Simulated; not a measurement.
# C₂₇H₁₈N₂: single points with varied inputs

How do the results and run time of C₂₇H₁₈N₂ respond when the settings are drawn wide?

Computed with an electronic-structure code, Gaussian basis. Level: the settings change from run to run.

## (1) The relaxed structure

The structure was relaxed beforehand with r2SCAN-D4/def2-SVP.

SMILES `CN(C)c1ccc(C#Cc2ccc(C#Cc3ccc(C#CC#N)cc3)cc2)cc1`, 47 atoms, charge 0, spin multiplicity 1.

Atoms are counted from 1 here; the program's logs count them from 0.

Bond lengths: C1–N2 1.446 Å, C1–H30 1.107 Å, C1–H31 1.097 Å, C1–H32 1.106 Å, N2–C3 1.446 Å, N2–C4 1.376 Å, C3–H33 1.107 Å, C3–H34 1.097 Å, C3–H35 1.106 Å, C4–C5 1.419 Å, C4–C29 1.419 Å, C5–C6 1.389 Å, C5–H36 1.091 Å, C6–C7 1.412 Å, C6–H37 1.093 Å, C7–C8 1.422 Å, C7–C28 1.412 Å, C8–C9 1.226 Å and more. Angles: N2–C1–H30 112.3°, N2–C1–H31 109.3°, N2–C1–H32 111.8°, H30–C1–H31 107.9°, H30–C1–H32 107.6°, H31–C1–H32 107.8°, C1–N2–C3 120.0°, C1–N2–C4 119.9°, C3–N2–C4 119.9°, N2–C3–H33 112.3°, N2–C3–H34 109.3°, N2–C3–H35 111.8°, H33–C3–H34 107.9°, H33–C3–H35 107.6°, H34–C3–H35 107.8°, N2–C4–C5 121.3°, N2–C4–C29 121.3°, C5–C4–C29 117.4° and more.

Coordinates:

| atom | x (Å) | y (Å) | z (Å) |
| --- | --- | --- | --- |
| C1 | -9.33563 | 0.61758 | -1.65416 |
| N2 | -8.67816 | 0.43463 | -0.37976 |
| C3 | -9.45477 | 0.42635 | 0.83952 |
| C4 | -7.30597 | 0.35555 | -0.32041 |
| C5 | -6.62802 | 0.22012 | 0.91887 |
| C6 | -5.24317 | 0.13456 | 0.97248 |
| C7 | -4.45538 | 0.17948 | -0.19823 |
| C8 | -3.03743 | 0.09447 | -0.13733 |
| C9 | -1.81523 | 0.02139 | -0.08482 |
| C10 | -0.39528 | -0.04394 | -0.02268 |
| C11 | 0.37675 | 1.13484 | 0.09045 |
| C12 | 1.76340 | 1.07534 | 0.15173 |
| C13 | 2.43219 | -0.16807 | 0.10274 |
| C14 | 3.85222 | -0.22858 | 0.16575 |
| C15 | 5.07483 | -0.27646 | 0.22038 |
| C16 | 6.49395 | -0.33030 | 0.28378 |
| C17 | 7.27067 | -0.26193 | -0.89583 |
| C18 | 8.65653 | -0.31154 | -0.83599 |
| C19 | 9.31430 | -0.43149 | 0.41007 |
| C20 | 10.72759 | -0.48099 | 0.47340 |
| C21 | 11.95287 | -0.52321 | 0.52725 |
| C22 | 13.31520 | -0.57084 | 0.58864 |
| N23 | 14.48510 | -0.61153 | 0.64196 |
| C24 | 8.54103 | -0.50014 | 1.59204 |
| C25 | 7.15538 | -0.45002 | 1.52781 |
| C26 | 1.66415 | -1.34844 | -0.00767 |
| C27 | 0.27731 | -1.28624 | -0.06848 |
| C28 | -5.12869 | 0.32028 | -1.43111 |
| C29 | -6.51301 | 0.40644 | -1.49614 |
| H30 | -9.03748 | 1.56219 | -2.14861 |
| H31 | -10.42183 | 0.64495 | -1.50056 |
| H32 | -9.11400 | -0.21021 | -2.35270 |
| H33 | -9.21197 | 1.28291 | 1.49755 |
| H34 | -10.52172 | 0.48420 | 0.58963 |
| H35 | -9.29417 | -0.49934 | 1.42228 |
| H36 | -7.18896 | 0.18229 | 1.85352 |
| H37 | -4.74830 | 0.02787 | 1.94141 |
| H38 | -0.13406 | 2.10022 | 0.12792 |
| H39 | 2.35064 | 1.99318 | 0.23735 |
| H40 | 6.76515 | -0.16902 | -1.85997 |
| H41 | 9.25063 | -0.25867 | -1.75152 |
| H42 | 9.04566 | -0.59258 | 2.55678 |
| H43 | 6.56057 | -0.50295 | 2.44275 |
| H44 | 2.17412 | -2.31440 | -0.04609 |
| H45 | -0.31041 | -2.20350 | -0.15588 |
| H46 | -4.54371 | 0.35966 | -2.35379 |
| H47 | -6.98290 | 0.51587 | -2.47434 |

## (2) B3LYP/6-31G*

Set apart from the defaults: coordinates scaled by 1.25, density fitting with def2-universal-jkfit, high accuracy.

Input file in.yaml:

```yaml
crystal:
  periodic: [false, false, false]
  atoms:
    - {symbol: C, position_ang: [-11.669539, 0.771977, -2.067694]}
    - {symbol: N, position_ang: [-10.847703, 0.543282, -0.474695]}
    - {symbol: C, position_ang: [-11.818460, 0.532933, 1.049405]}
    - {symbol: C, position_ang: [-9.132464, 0.444440, -0.400511]}
    - {symbol: C, position_ang: [-8.285019, 0.275147, 1.148583]}
    - {symbol: C, position_ang: [-6.553962, 0.168202, 1.215600]}
    - {symbol: C, position_ang: [-5.569221, 0.224350, -0.247792]}
    - {symbol: C, position_ang: [-3.796788, 0.118088, -0.171663]}
    - {symbol: C, position_ang: [-2.269038, 0.026738, -0.106019]}
    - {symbol: C, position_ang: [-0.494095, -0.054929, -0.028346]}
    - {symbol: C, position_ang: [0.470936, 1.418547, 0.113066]}
    - {symbol: C, position_ang: [2.204252, 1.344175, 0.189665]}
    - {symbol: C, position_ang: [3.040243, -0.210090, 0.128424]}
    - {symbol: C, position_ang: [4.815279, -0.285718, 0.207182]}
    - {symbol: C, position_ang: [6.343541, -0.345576, 0.275472]}
    - {symbol: C, position_ang: [8.117436, -0.412869, 0.354723]}
    - {symbol: C, position_ang: [9.088340, -0.327414, -1.119790]}
    - {symbol: C, position_ang: [10.820663, -0.389419, -1.044990]}
    - {symbol: C, position_ang: [11.642873, -0.539356, 0.512588]}
    - {symbol: C, position_ang: [13.409487, -0.601242, 0.591752]}
    - {symbol: C, position_ang: [14.941090, -0.654006, 0.659063]}
    - {symbol: C, position_ang: [16.644004, -0.713551, 0.735801]}
    - {symbol: N, position_ang: [18.106374, -0.764416, 0.802447]}
    - {symbol: C, position_ang: [10.676288, -0.625176, 1.990048]}
    - {symbol: C, position_ang: [8.944221, -0.562526, 1.909757]}
    - {symbol: C, position_ang: [2.080189, -1.685551, -0.009591]}
    - {symbol: C, position_ang: [0.346638, -1.607803, -0.085599]}
    - {symbol: C, position_ang: [-6.410864, 0.400344, -1.788887]}
    - {symbol: C, position_ang: [-8.141258, 0.508052, -1.870175]}
    - {symbol: H, position_ang: [-11.296854, 1.952738, -2.685767]}
    - {symbol: H, position_ang: [-13.027290, 0.806186, -1.875702]}
    - {symbol: H, position_ang: [-11.392495, -0.262767, -2.940871]}
    - {symbol: H, position_ang: [-11.514957, 1.603636, 1.871936]}
    - {symbol: H, position_ang: [-13.152150, 0.605247, 0.737040]}
    - {symbol: H, position_ang: [-11.617713, -0.624177, 1.777855]}
    - {symbol: H, position_ang: [-8.986195, 0.227861, 2.316905]}
    - {symbol: H, position_ang: [-5.935381, 0.034839, 2.426768]}
    - {symbol: H, position_ang: [-0.167579, 2.625273, 0.159901]}
    - {symbol: H, position_ang: [2.938304, 2.491480, 0.296682]}
    - {symbol: H, position_ang: [8.456439, -0.211275, -2.324964]}
    - {symbol: H, position_ang: [11.563290, -0.323333, -2.189397]}
    - {symbol: H, position_ang: [11.307081, -0.740720, 3.195973]}
    - {symbol: H, position_ang: [8.200706, -0.628683, 3.053437]}
    - {symbol: H, position_ang: [2.717646, -2.892998, -0.057614]}
    - {symbol: H, position_ang: [-0.388008, -2.754379, -0.194843]}
    - {symbol: H, position_ang: [-5.679632, 0.449570, -2.942242]}
    - {symbol: H, position_ang: [-8.728631, 0.644841, -3.092921]}
basis:
  gaussian: {orbitals: "6-31G*", fitting: {mean_field: def2-universal-jkfit}}
hamiltonian: {xc: {name: B3LYP}}
accuracy: high
scf: {omitted_lower_state_checks: [starts]}
output: {forces: true}
```

Command:

```console
$ dft run in.yaml --threads 2 --pin off --events-out ev --progress --plain --max-ram 22528MiB --backend cuda --devices 0, --max-vram 18GiB
```

The log of the run, cut to the lines that bear on the results:

```text
Functional definition: B3LYP
  name "B3LYP"
  cite "Stephens, Devlin, Chabalowski & Frisch, J. Phys. Chem. 98, 11623 (1994) doi:10.1021/j100096a001"
  cite "Becke, Phys. Rev. A 38, 3098 (1988) doi:10.1103/PhysRevA.38.3098"
  cite "Lee, Yang & Parr, Phys. Rev. B 37, 785 (1988) doi:10.1103/PhysRevB.37.785"
  cite "Vosko, Wilk & Nusair, Can. J. Phys. 58, 1200 (1980) doi:10.1139/p80-159"
[...]
2503 factors; integrals over basis functions are off by at most 1.1e-1 eV
[...]
mean field -31194.93499031 eV, -1146.3927162074 hartree, gradient 2.2e-8 eV, S^2 0.000000; 0 other end points of the search recorded, 0 dependent functions left out
[...]
reference -31194.93512487 eV, -1146.3927211525 hartree; 97, 97 occupied and 374, 374 virtual orbitals, 2503 factors
Total energy: -31194.93512487 eV, -1146.3927211525 hartree
Atom 0 at   -11.669539     0.771977    -2.067694 Å, force    -0.428479     0.169351    -0.645414 eV/Å
Atom 1 at   -10.847703     0.543282    -0.474695 Å, force     1.146538    -0.077943     0.048056 eV/Å
Atom 2 at   -11.818460     0.532933     1.049405 Å, force    -0.489579     0.074531     0.620867 eV/Å
Atom 3 at    -9.132464     0.444440    -0.400511 Å, force     1.162744     0.040601     0.058039 eV/Å
Atom 4 at    -8.285019     0.275147     1.148583 Å, force     1.412872     0.036126    -1.334156 eV/Å
Atom 5 at    -6.553962     0.168202     1.215600 Å, force    -1.037984     0.168112    -1.614091 eV/Å
[...]
Atom 31 at   -11.392495    -0.262767    -2.940871 Å, force    -0.754115     3.320550     3.141557 eV/Å
Atom 32 at   -11.514957     1.603636     1.871936 Å, force    -0.834332    -3.468049    -2.921796 eV/Å
Atom 33 at   -13.152150     0.605247     0.737040 Å, force     4.607391    -0.235053     0.743388 eV/Å
Atom 34 at   -11.617713    -0.624177     1.777855 Å, force    -0.477083     3.763493    -2.659352 eV/Å
Atom 35 at    -8.986195     0.227861     2.316905 Å, force     2.432604     0.165921    -4.121967 eV/Å
Atom 36 at    -5.935381     0.034839     2.426768 Å, force    -2.168048     0.467295    -4.233814 eV/Å
Atom 37 at    -0.167579     2.625273     0.159901 Å, force     2.245597    -4.235363    -0.164685 eV/Å
Atom 38 at     2.938304     2.491480     0.296682 Å, force    -2.570449    -4.030141    -0.375033 eV/Å
Atom 39 at     8.456439    -0.211275    -2.324964 Å, force     2.229441    -0.408866     4.237895 eV/Å
Atom 40 at    11.563290    -0.323333    -2.189397 Å, force    -2.601490    -0.232810     4.029809 eV/Å
Atom 41 at    11.307081    -0.740720     3.195973 Å, force    -2.207648     0.406378    -4.245282 eV/Å
Atom 42 at     8.200706    -0.628683     3.053437 Å, force     2.621783     0.231995    -4.021151 eV/Å
Atom 43 at     2.717646    -2.892998    -0.057614 Å, force    -2.232767     4.240613     0.169645 eV/Å
Atom 44 at    -0.388008    -2.754379    -0.194843 Å, force     2.583727     4.024104     0.383792 eV/Å
Atom 45 at    -5.679632     0.449570    -2.942242 Å, force    -2.561886    -0.171099     4.031282 eV/Å
Atom 46 at    -8.728631     0.644841    -3.092921 Å, force     2.031481    -0.482956     4.309932 eV/Å
Dipole moment:    -2.835237     0.157938    -0.123006 e Å
Checks for a lower state left out: starts
```

It took 13 s on 1 × H100 (card shared with other runs) with 2 threads of AMD EPYC 7R13, shared host.

Largest force 13.600 eV/Å, dipole 13.65 D.

## (3) wB97/def2-SVPD

This run has charge +1, multiplicity 2, atoms shaken by 0.15 Å, density fitting with def2-universal-jkfit, relativity set to none.

Input file in.yaml:

```yaml
crystal:
  periodic: [false, false, false]
  atoms:
    - {symbol: C, position_ang: [-9.471268, 0.803639, -1.602507]}
    - {symbol: N, position_ang: [-8.810829, 0.473672, -0.268509]}
    - {symbol: C, position_ang: [-9.632440, 0.749740, 0.931070]}
    - {symbol: C, position_ang: [-7.299807, 0.043726, -0.243786]}
    - {symbol: C, position_ang: [-6.814109, 0.046434, 0.774494]}
    - {symbol: C, position_ang: [-5.240839, 0.125321, 0.741978]}
    - {symbol: C, position_ang: [-4.548625, 0.545551, -0.344437]}
    - {symbol: C, position_ang: [-2.850014, 0.135726, -0.339218]}
    - {symbol: C, position_ang: [-1.892909, 0.139929, -0.216691]}
    - {symbol: C, position_ang: [-0.394772, -0.006752, 0.138683]}
    - {symbol: C, position_ang: [0.235029, 1.419730, 0.061116]}
    - {symbol: C, position_ang: [1.545065, 1.053668, 0.382381]}
    - {symbol: C, position_ang: [2.358429, -0.359451, 0.091198]}
    - {symbol: C, position_ang: [3.745814, -0.152927, 0.027427]}
    - {symbol: C, position_ang: [5.165484, -0.165592, 0.083342]}
    - {symbol: C, position_ang: [6.398182, -0.356201, 0.464010]}
    - {symbol: C, position_ang: [7.470696, -0.160087, -0.593618]}
    - {symbol: C, position_ang: [8.766914, -0.467891, -0.898129]}
    - {symbol: C, position_ang: [9.603678, -0.641733, 0.461697]}
    - {symbol: C, position_ang: [10.489720, -0.473782, 0.324360]}
    - {symbol: C, position_ang: [11.859417, -0.584759, 0.789290]}
    - {symbol: C, position_ang: [13.549955, -0.380789, 0.648582]}
    - {symbol: N, position_ang: [14.404832, -0.835497, 0.710161]}
    - {symbol: C, position_ang: [8.370828, -0.749807, 1.647497]}
    - {symbol: C, position_ang: [6.983340, -0.554167, 1.624240]}
    - {symbol: C, position_ang: [1.478425, -1.114856, -0.079170]}
    - {symbol: C, position_ang: [0.259955, -1.393591, -0.070116]}
    - {symbol: C, position_ang: [-5.077351, 0.200868, -1.440462]}
    - {symbol: C, position_ang: [-6.362600, 0.445017, -1.393118]}
    - {symbol: H, position_ang: [-9.079485, 1.460462, -2.401262]}
    - {symbol: H, position_ang: [-10.394268, 0.854159, -1.538818]}
    - {symbol: H, position_ang: [-9.124612, 0.061943, -2.594763]}
    - {symbol: H, position_ang: [-9.400234, 1.338376, 1.711167]}
    - {symbol: H, position_ang: [-10.446278, 0.328434, 0.465579]}
    - {symbol: H, position_ang: [-9.132890, -0.752417, 1.531837]}
    - {symbol: H, position_ang: [-7.291554, -0.003921, 1.697702]}
    - {symbol: H, position_ang: [-4.877456, 0.073474, 1.864076]}
    - {symbol: H, position_ang: [0.127532, 2.281730, -0.015046]}
    - {symbol: H, position_ang: [2.373390, 2.168219, 0.314903]}
    - {symbol: H, position_ang: [6.868091, -0.345883, -1.949309]}
    - {symbol: H, position_ang: [9.091607, -0.485609, -1.984438]}
    - {symbol: H, position_ang: [9.044184, -0.791497, 2.635176]}
    - {symbol: H, position_ang: [6.938453, -0.055539, 2.550017]}
    - {symbol: H, position_ang: [2.519500, -2.141803, -0.085251]}
    - {symbol: H, position_ang: [-0.112939, -2.448411, -0.237245]}
    - {symbol: H, position_ang: [-4.582021, 0.345292, -2.397044]}
    - {symbol: H, position_ang: [-6.904128, 0.597338, -2.286159]}
basis:
  gaussian: {orbitals: def2-SVPD, fitting: {mean_field: def2-universal-jkfit}}
total_charge: 1
magnetization: {spin_polarized: true, initial_magnetization: 1}
hamiltonian: {xc: {name: wB97}, pseudopotentials: {relativity: none}}
scf: {omitted_lower_state_checks: [starts]}
output: {forces: true}
```

Launched as before.

The log of the run, cut to the lines that bear on the results:

```text
Functional definition: wB97
  name "wB97"
  cite "Chai & Head-Gordon, J. Chem. Phys. 128, 084106 (2008) doi:10.1063/1.2834918"
  cite "Becke, J. Chem. Phys. 107, 8554 (1997) doi:10.1063/1.475007"
[...]
  # The coefficients of nought are those of the uniform gas.
[...]
      + integral(e_c_pw_opposite_spin*poly(b97_u_opposite, 1, cos1, cos2, cos3, cos4))
[...]
2503 factors; integrals over basis functions are off by at most 3.9e-1 eV
2503 factors; integrals over basis functions are off by at most 2.6e-3 eV
[...]
mean field -31170.62458928 eV, -1145.4993254479 hartree, gradient 1.8e-5 eV, S^2 1.649534; 0 other end points of the search recorded, 0 dependent functions left out
[...]
reference -31170.62455101 eV, -1145.4993240415 hartree; 97, 96 occupied and 627, 628 virtual orbitals, 2503 factors
Total energy: -31170.62455101 eV, -1145.4993240415 hartree
[...]
Atom 38 at     2.373390     2.168219     0.314903 Å, force    -2.371300    -3.624239     0.667764 eV/Å
Atom 39 at     6.868091    -0.345883    -1.949309 Å, force     1.633849     1.147782     4.405844 eV/Å
Atom 40 at     9.091607    -0.485609    -1.984438 Å, force     0.659551     0.044774     1.745801 eV/Å
Atom 41 at     9.044184    -0.791497     2.635176 Å, force    -1.956516     0.014575    -1.995171 eV/Å
Atom 42 at     6.938453    -0.055539     2.550017 Å, force    -2.028399    -0.019529     2.174590 eV/Å
Atom 43 at     2.519500    -2.141803    -0.085251 Å, force    -3.698061     0.882437    -0.736302 eV/Å
Atom 44 at    -0.112939    -2.448411    -0.237245 Å, force    -0.470043     1.706927     0.367325 eV/Å
Atom 45 at    -4.582021     0.345292    -2.397044 Å, force     0.208387    -0.260587    -0.302046 eV/Å
Atom 46 at    -6.904128     0.597338    -2.286159 Å, force    -0.646415     0.134134    -1.595597 eV/Å
Dipole moment:     5.067647     0.135777     0.025297 e Å
Checks for a lower state left out: starts
```

It took 56 s on 1 × H100 (card shared with other runs) with 2 threads of AMD EPYC 7R13, shared host; peak host memory 1.9 GiB.

Largest force 90.768 eV/Å, ⟨S²⟩ 1.650. The spin excess of 0.90 shows a contaminated determinant.

[end of part 1 of 2]
